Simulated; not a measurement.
# ScCuO2: stress in a strained cell, part 2 of 2

Aim: deform ScCuO2 (equal xx and yy strain of -2 %) and compute stress, forces and field gradients with LAPW, PAW and all-electron datasets made for the crystal.

DFT PBEsol; a database cell (COD). «Crystal datasets» are all-electron PAW datasets made for this crystal.

### 5 Datasets made for this crystal

File input.yaml:

```yaml
crystal:
  lattice:
    - [1.5755940058, 0.9096696234, 5.69633]
    - [-1.5755940058, 0.9096696234, 5.69633]
    - [0.0, -1.8193392467, 5.69633]
  atoms:
    - { symbol: Sc, position: [0.5, 0.5, 0.5] }
    - { symbol: Cu, position: [0.0, 0.0, 0.0] }
    - { symbol: O, position: [0.1052, 0.1052, 0.1052] }
    - { symbol: O, position: [0.8948, 0.8948, 0.8948] }
kpoints:
  mp_grid: { grid: [12, 12, 12] }
scf:
  occupations: { method: fermi_dirac, width: 0.05 }
hamiltonian:
  xc: pbesol
  pseudopotentials: { kind: all_electron, datasets: crystal }
output:
  forces: true
  stress: true
  eigenvalues: true
  efg: { contact_densities: true }
```

Launch:

```sh
dft run input.yaml --threads 1 --pin off --max-ram 4096MiB --backend cpu --events-out ev --progress --plain --runs-dir out
```

The log of the run:

```text
basis.fft_grid_basis auto: the FFT boxes are laid along the combinations [[1, 0, -1], [0, 1, -1], [0, 0, 1]] of the cell's own vectors, 3.151, 3.151 and 5.980 Å long. The dense box has 24×24×48 points. Along the cell's own vectors, as sized, it would have 48×48×48, 4.00 times as many. Of the 12 symmetry operations that the crystal satisfies within crystal.symmetry.tolerance (time reversal apart; of a slab, those that keep its plane) the dense box along the cell's own vectors carries 12, and the one as laid loses 8 of those. basis.fft_grid_basis: typed keeps the cell's own vectors: state it where this run's energies or levels are differenced outside the engine with another run's, or held beside a run that keeps those vectors.
hamiltonian.pseudopotentials.datasets: crystal makes datasets for this crystal and solves the spheres of its atoms anew in each pass: cutoff 540.0 eV, the density's 2160.0 eV; for an error of 0.50 meV an atom under PBE, 2.0 meV for the cell; an energy difference from a run of another recipe may be off by several times the error for the cell, under r2SCAN by more, where some 0.1 meV an atom stays at smaller errors; O in spheres of 0.815 Å, 6 of its electrons in bands; Sc in spheres of 1.048 Å, 11 of its electrons in bands; Cu in spheres of 0.974 Å, 19 of its electrons in bands
Engine: dft
Pseudopotentials: kind: all_electron
Pseudopotential: Sc, paw, valence charge 11, recommended cutoff 540 eV (normal), Koelling and Harmon's equation, gaussian nucleus
Pseudopotential: Cu, paw, valence charge 19, recommended cutoff 540 eV (normal), Koelling and Harmon's equation, gaussian nucleus
Pseudopotential: O, paw, valence charge 6, recommended cutoff 540 eV (normal), Koelling and Harmon's equation, gaussian nucleus
Functional definition: PBEsol
  exchange = pbesol_x
  correlation = pbesol_c
Crystal: 4 atoms, lattice volume = 48.986 Å³
Basis set: ecut = 540 eV, 1377 PW (Γ), FFT grids on a1−a3, a2−a3, a3, exchange–correlation on 48×48×96 points (8 copies of the dense FFT grid, shifted against one another)
Bands: 26, of which v1, the nominal top of the filled ones, is band 21 counted from 1 (20 counted from 0)
Symmetry: 12 space group operations
Space group: R-3m (ITA 166), of the structure as read, at distance tolerance 3.7e-5 Å
k-points: 189 of 1728
Non-local potential: Sc, projectors of the file, l = 0: 2, l = 1: 2, l = 2: 2
Non-local potential: Cu, projectors of the file, l = 0: 2, l = 1: 2, l = 2: 2
Non-local potential: O, projectors of the file, l = 0: 1, l = 1: 1
PAW form: soft (Blöchl's): semilocal exchange-correlation on the pseudo side does not see the compensation charge
PAW one-centre angular grid: Sc, 590 points (default); XC on its mesh's 1867 points in the sphere
PAW one-centre angular grid: Cu, 590 points (default); XC on its mesh's 1811 points in the sphere
PAW one-centre angular grid: O, 110 points (default); XC on its mesh's 1877 points in the sphere
Initial density: superposition of atomic densities (neutral atoms: chi_scale 0, normalization atom)
Initial wavefunctions: pseudopotential atomic-orbital guess
Functional: x = pbesol(κ = 0.804, μ = 0.12345679012345678), c = pbesol(β = 0.046)
iter 1 solved again at ethr=1.00e-1 eV; its pass at ethr=1.00e-1 eV (dr2=5.76e1 eV) is discarded
SCF iter   1: F=—  HF=-69863.084871 eV  |F-HF|=—  |Δ(HF+E_count)|=         —  Δρ=3.31e-1  dr2=6.05e1  ethr=1.00e-1  ⟨swp⟩=2.0  Hψ=23751  notcnv=0
preconditioner: auto → Kerker (q_TF=auto, 2.659 Å⁻¹)  [metal: Δε(μ)=0.004 eV  Ē_g=9.946 eV  σ=0.050 eV  W_gap=0.02  n_scr=16 (ndim 8)  ℏωp=27.1 eV  f_vac=0.000  D(μ)=5.25/eV (n_scr^D=66)]
SCF iter   2: F=—  HF=-69866.160676 eV  |F-HF|=—  |Δ(HF+E_count)|=    3.08e0  Δρ=2.71e-1  dr2=2.04e1  ethr=1.00e-1  ⟨swp⟩=3.6  Hψ=12114  notcnv=0  defer=1
preconditioner: auto → none  [insulator: Δε(μ)=3.551 eV  Ē_g=15.524 eV  σ=0.050 eV  W_gap=1.00  n_scr=16 (ndim 8)  ℏωp=30.0 eV  f_vac=0.000  D(μ)=0.00/eV (n_scr^D=0)  ε∞_Penn≈4.7]
SCF iter   3: F=—  HF=-69858.235584 eV  |F-HF|=—  |Δ(HF+E_count)|=    7.93e0  Δρ=1.11e-1  dr2=5.17e0  ethr=4.86e-2  ⟨swp⟩=3.5  Hψ=11461  notcnv=0  defer=26
SCF iter   4: F=—  HF=-69857.227583 eV  |F-HF|=—  |Δ(HF+E_count)|=    1.01e0  Δρ=4.19e-2  dr2=7.64e-1  ethr=1.23e-2  ⟨swp⟩=3.8  Hψ=10832  notcnv=0  defer=80
SCF iter   5: F=—  HF=-69857.419437 eV  |F-HF|=—  |Δ(HF+E_count)|=   1.92e-1  Δρ=6.00e-2  dr2=1.93e0  ethr=1.82e-3  ⟨swp⟩=4.7  Hψ=14088  notcnv=0  defer=2
SCF iter   6: F=—  HF=-69857.154818 eV  |F-HF|=—  |Δ(HF+E_count)|=   2.65e-1  Δρ=2.14e-2  dr2=2.00e-1  ethr=1.82e-3  ⟨swp⟩=4.1  Hψ=11944  notcnv=0  defer=6
SCF iter   7: F=—  HF=-69857.135121 eV  |F-HF|=—  |Δ(HF+E_count)|=   1.97e-2  Δρ=1.17e-2  dr2=7.64e-2  ethr=4.77e-4  ⟨swp⟩=2.0  Hψ=11376  notcnv=0  defer=1
SCF iter   8: F=—  HF=-69857.123653 eV  |F-HF|=—  |Δ(HF+E_count)|=   1.15e-2  Δρ=3.76e-3  dr2=9.88e-3  ethr=1.82e-4  ⟨swp⟩=3.6  Hψ=10383  notcnv=0  defer=32
iter 9 solved again at ethr=5.40e-7 eV; its pass at ethr=2.35e-5 eV (dr2=2.27e-4 eV) is discarded
SCF iter   9: F=—  HF=-69857.123661 eV  |F-HF|=—  |Δ(HF+E_count)|=   8.16e-6  Δρ=7.55e-4  dr2=2.32e-4  ethr=5.40e-7  ⟨swp⟩=2.3  Hψ=21866  notcnv=0  defer=4
SCF iter  10: F=—  HF=-69857.123627 eV  |F-HF|=—  |Δ(HF+E_count)|=   3.44e-5  Δρ=1.78e-4  dr2=2.05e-5  ethr=5.40e-7  ⟨swp⟩=3.0  Hψ=9607  notcnv=0  defer=4
SCF iter  11: F=—  HF=-69857.123586 eV  |F-HF|=—  |Δ(HF+E_count)|=   4.09e-5  Δρ=4.53e-5  dr2=9.08e-7  ethr=4.89e-8  ⟨swp⟩=3.0  Hψ=9514  notcnv=0  defer=6
SCF iter  12: F=-69857.123586 eV  HF=-69857.123586 eV  |F-HF|=1.64e-8  |Δ(HF+E_count)|=   1.17e-7  Δρ=6.91e-6  dr2=1.66e-8  ethr=2.16e-9  ⟨swp⟩=3.4  Hψ=10147  notcnv=0  defer=5
SCF 1 converged in 12 iterations: F = -69857.123585 eV  dr2 = 1.66e-8
  Residual-converged pass: ⟨swp⟩=4.7  Hψ=14115  notcnv=0  max |occ|·‖R‖ = 6.6e-6 eV (tolerance 6.7e-6 eV)  dr2=1.62e-8  dr2_onsite=9.10e-9  max |Δocc| = 1.0e-13
SCF converged after 12 iterations
Free energy (F): -69857.123585 eV
Harris-Foulkes:  -69857.123585 eV  (|F-HF|=1.64e-8)
Internal energy: -69857.123585 eV  (E = F + TS)
E sigma→0 (E₀):  -69857.123585 eV
Past the cutoff: the bands carry plane waves up to 1.75 times it, of which those up to 1.5 times it add -0.000193 eV an atom, each by itself; the spheres take 0.000222 eV an atom off the energy for waves past 1.75 times it
By the cutoff:   a pressure is off by up to 0.007 GPa (1.2 times the spheres' own share and the shells' term, over an atom's volume, and 0.004 GPa: a bound that held against runs at twice the plane waves)
Past the cutoffs: a stress includes 0.0014 GPa for waves and charges beyond them, in addition to the slope of what the spheres take
In the spheres:  the bands' charges fall short by 1.1e-6 e at most (sound up to 1e-3)
Fermi energy:    11.192169 eV
--- Per-component energies (eV) ---
  The terms above E_closure are by the made datasets' own strengths, without shells solved beside the bands.
--- Forces (eV/Å), atoms counted from 1 ---
  atom   1  Sc     0.00000000     0.00000000    -0.00000000
  atom   2  Cu     0.00000000     0.00000000     0.00000000
  atom   3  O      0.00000000     0.00000000     0.49839099
  atom   4  O      0.00000000    -0.00000000    -0.49839099
  max |Σ_I F_I| component: 1.11e-16 eV/Å
--- Stress (GPa, compression-positive) ---
        2.914687       0.000000       0.000000
        0.000000       2.914687      -0.000000
        0.000000      -0.000000       1.456275
  P = ⅓ Tr σ = 2.4285 GPa (24.285 kbar)
--- PAW observables at the nuclei: V_zz in 10²¹ V/m², potentials from the cell's mean, atoms counted from 1 ---
  atom   1  Sc V_zz =    +2.995961   η = 0.0000   by run symmetry: allowed
            electrostatic potential = -2368.490509 V   contact ρ = 48473.473156 e/Å³
  atom   2  Cu V_zz =    -6.198945   η = 0.0000   by run symmetry: allowed
            electrostatic potential = -3754.875467 V   contact ρ = 147323.687050 e/Å³
  atom   3  O  V_zz =    +4.344713   η = 0.0000   by run symmetry: allowed
            electrostatic potential = -623.030452 V   contact ρ = 2142.984535 e/Å³
  atom   4  O  V_zz =    +4.344713   η = 0.0000   by run symmetry: allowed
            electrostatic potential = -623.030452 V   contact ρ = 2142.984535 e/Å³
--- Band table (eV; the first three rows and the last of 189) ---
  k-point 0: bands = ["-100.8972", "-58.6401", "-58.3452", "-58.3452", "-38.3518", "-17.2798", "-16.8609", "-16.8609", "-8.7064", "-7.3556", "3.1322", "5.5586", "5.5586", "6.7191", "7.0423", "7.8802", "7.8802", "8.7080", "8.7080", "9.1342", "9.1342", "12.5958", "13.5147"]
  k-point 1: bands = ["-100.8972", "-58.6401", "-58.3456", "-58.3453", "-38.3464", "-17.2656", "-16.9165", "-16.8697", "-8.6292", "-7.3904", "3.2217", "5.3934", "5.5989", "6.8585", "6.9582", "7.7786", "7.8291", "8.6962", "8.7426", "9.1485", "9.1635", "12.6987", "13.4763"]
  k-point 2: bands = ["-100.8971", "-58.6400", "-58.3466", "-58.3456", "-38.3314", "-17.2277", "-17.0627", "-16.8939", "-8.4232", "-7.4836", "3.4707", "5.1213", "5.7088", "6.5428", "7.0599", "7.5280", "7.8892", "8.6797", "8.8308", "9.2055", "9.2406", "12.9629", "13.3739"]
  k-point 188: bands = ["-100.8972", "-58.6401", "-58.3452", "-58.3452", "-38.3518", "-17.2834", "-16.8609", "-16.8609", "-8.4971", "-7.6240", "4.4485", "4.9005", "5.8259", "5.8259", "7.0726", "7.0726", "7.1143", "8.7124", "8.7124", "9.8327", "9.8327", "13.4788", "13.4788"]
```


In short: pressure 2.43 GPa; gap on the k mesh 2.05 eV; largest force 0.498 eV/Å; Vzz Sc1 3.00 (η = 0.00), Cu2 -6.20 (η = 0.00), O3 4.34 (η = 0.00) (10²¹ V/m²).

### 6 Stress and forces compared

Stress (GPa, compression positive):

```
          method    xx    yy    zz    yz    xz    xy
            LAPW  2.91  2.91  1.46  0.00  0.00  0.00
             PAW  2.91  2.91  1.37  0.00  0.00  0.00
crystal datasets  2.91  2.91  1.46  0.00  0.00  0.00
```

Forces (eV/Å):

```
atom  LAPW x  LAPW y  LAPW z  PAW x  PAW y   PAW z  crystal datasets x  crystal datasets y  crystal datasets z
 Sc1   0.000   0.000   0.000  0.000  0.000   0.000               0.000               0.000               0.000
 Cu2   0.000   0.000   0.000  0.000  0.000   0.000               0.000               0.000               0.000
  O3   0.000   0.000   0.498  0.000  0.000   0.493               0.000               0.000               0.498
  O4   0.000   0.000  -0.498  0.000  0.000  -0.493               0.000               0.000              -0.498
```

```
          method  pressure (GPa)  gap on the k mesh (eV)  largest force (eV/Å)  Vzz Sc1 (10²¹ V/m²)  Vzz Cu2 (10²¹ V/m²)  Vzz O3 (10²¹ V/m²)  SCF cycles, by the record's count
            LAPW            2.43                    2.05                 0.498                    –                    –                   –                                 11
             PAW            2.39                    2.06                 0.493                 2.82                -6.23                4.42                                  7
crystal datasets            2.43                    2.05                 0.498                 3.00                -6.20                4.34                                 12
```

### 7 What came out

What follows sums up all 2 parts.

```
                                 quantity                                           value
                                 pressure  LAPW 2.43, PAW 2.39, crystal datasets 2.43 GPa
largest shear or deviatoric stress (LAPW)                                        0.97 GPa
```

The largest part of the stress beyond the pressure is 0.97 GPa in size, in the zz component; the atoms are carried along and not relaxed. No run of the undeformed cell stands beside it, so pressure and stress hold what the given cell had before the change, as far as its symmetry allows. PAW: stress within 0.09 GPa of LAPW, forces within 5 meV/Å. Crystal datasets: stress within 0.01 GPa of LAPW, forces within 1 meV/Å.

Time and hardware: 3 timed runs behind this (inputs of 4 atoms) took 13 s to 2.4 min of wall time each, on one thread of Intel Xeon Platinum 8488C (Sapphire Rapids). The hosts were shared, so the times are rough. The program was a development build.
